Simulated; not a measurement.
**Al2O3: a test of stability by relaxation**

This session takes Al2O3 and sets out to relax the cell and disturb the structure and relax it again.

Program: an electronic-structure code. Level of theory: DFT PBEsol, scalar-relativistic, plane waves, PAW. These are calculated values, not measurements.

### 1 Starting point

The structure is trigonal, space group P-3m1 (No. 164). Conventional cell: a = 3.017 Å, b = 3.017 Å, c = 7.575 Å, α = 90.00°, β = 90.00°, γ = 120.00°. Al (site symmetry 3m) is surrounded by 4 O at 1.68 to 1.84 Å. Around O (site symmetry 3m) lie 3 Al at 1.84 Å. O (site symmetry -3m) has 2 Al at 1.68 Å as nearest neighbours.

Structure file:

```cif
data_structure
_symmetry_space_group_name_H-M 'P 1'
_symmetry_Int_Tables_number 1
_cell_length_a 3.0175
_cell_length_b 3.0175
_cell_length_c 7.5746
_cell_angle_alpha 90.000
_cell_angle_beta 90.000
_cell_angle_gamma 120.000
_cell_volume 59.73
loop_
_atom_site_label
_atom_site_type_symbol
_atom_site_fract_x
_atom_site_fract_y
_atom_site_fract_z
_atom_site_occupancy
Al1 Al 0.00000 0.00000 0.27795 1
Al2 Al 0.00000 0.00000 0.72205 1
O1 O 0.33333 0.66667 0.19945 1
O2 O 0.66667 0.33333 0.80055 1
O3 O 0.00000 0.00000 0.50000 1
```

The structure comes from the Materials Project (structure only).

### 2 Quick check of gap, pressure and forces

The input, input.yaml:

```yaml
crystal:
  lattice:
    - [3.017482544, 0.0, 0.0]
    - [-1.508741272, 2.6132165386, 0.0]
    - [0.0, 0.0, 7.5746360022]
  atoms:
    - { symbol: Al, position: [0.0, 0.0, 0.277951] }
    - { symbol: Al, position: [0.0, 0.0, 0.722049] }
    - { symbol: O, position: [0.33333333, 0.66666667, 0.199454] }
    - { symbol: O, position: [0.66666667, 0.33333333, 0.800546] }
    - { symbol: O, position: [0.0, 0.0, 0.5] }
basis:
  ecutwfc: 420
kpoints:
  mp_grid: { grid: [6, 6, 4] }
hamiltonian:
  xc: pbesol
scf:
  occupations: { method: gaussian, width: 0.1 }
output:
  forces: true
  stress: true
  eigenvalues: true
```

Started as:

```console
> dft run input.yaml --threads 1 --pin off --max-ram 2560MiB --backend cpu --events-out ev --progress --plain --runs-dir out
```

The log of the run, cut to the lines that bear on the results:

```text
Warning: RAYON_NUM_THREADS=1 ignored (pool sized by the plan → 1); use --threads N
[...]
Pseudopotentials: kind: paw
Pseudopotential: Al, paw, valence charge 3, recommended cutoff 420 eV (normal), Al.paw
Pseudopotential: O, paw, valence charge 6, recommended cutoff 420 eV (normal), O.paw
Functional definition: PBEsol
[...]
Crystal: 5 atoms, lattice volume = 59.729 Å³
Basis set: ecut = 420 eV, 1165 PW (Γ), exchange–correlation on 48×48×108 points (8 copies of the dense FFT grid, shifted against one another)
Bands: 17, of which v1, the nominal top of the filled ones, is band 12 counted from 1 (11 counted from 0)
Symmetry: 12 space group operations
Space group: P-3m1 (ITA 164), of the structure as read, at distance tolerance 3.9e-5 Å
[...]
E sigma→0 (E₀):  -2737.838782 eV
Fermi energy:    5.977235 eV
[...]
--- Forces (eV/Å), atoms counted from 1 ---
  atom   1  Al     0.00000000    -0.00000000     0.17650794
  atom   2  Al     0.00000000     0.00000000    -0.17650794
  atom   3  O      0.00000000     0.00000000     0.18496245
  atom   4  O     -0.00000000    -0.00000000    -0.18496245
  atom   5  O      0.00000000     0.00000000     0.00000000
[...]
--- Stress (GPa, compression-positive) ---
       -3.994225       0.000000      -0.000000
        0.000000      -3.994225       0.000000
       -0.000000      -0.000000      -3.214009
  P = ⅓ Tr σ = -3.7342 GPa (-37.342 kbar)
--- Band table (eV; the first three rows and the last of 24) ---
  k-point 0: bands = ["-14.6435", "-14.4467", "-11.9013", "-1.0034", "0.3624", "1.1602", "1.1602", "1.1748", "1.1748", "2.5335", "4.8741", "4.8741", "7.0710", "9.0720", "12.1055", "15.2787"]
[...]
```

It took 1.5 s on 1 thread of Arm Neoverse V2, shared host; peak memory 0.3 GiB.

The probe gives pressure -3.7 GPa, largest force 0.18 eV/Å, gap on this mesh 2.20 eV. By this gap the next run takes a mesh of 12×12×4 and a smearing of 0.02 eV.

(Part 1 of 4 ends here.)
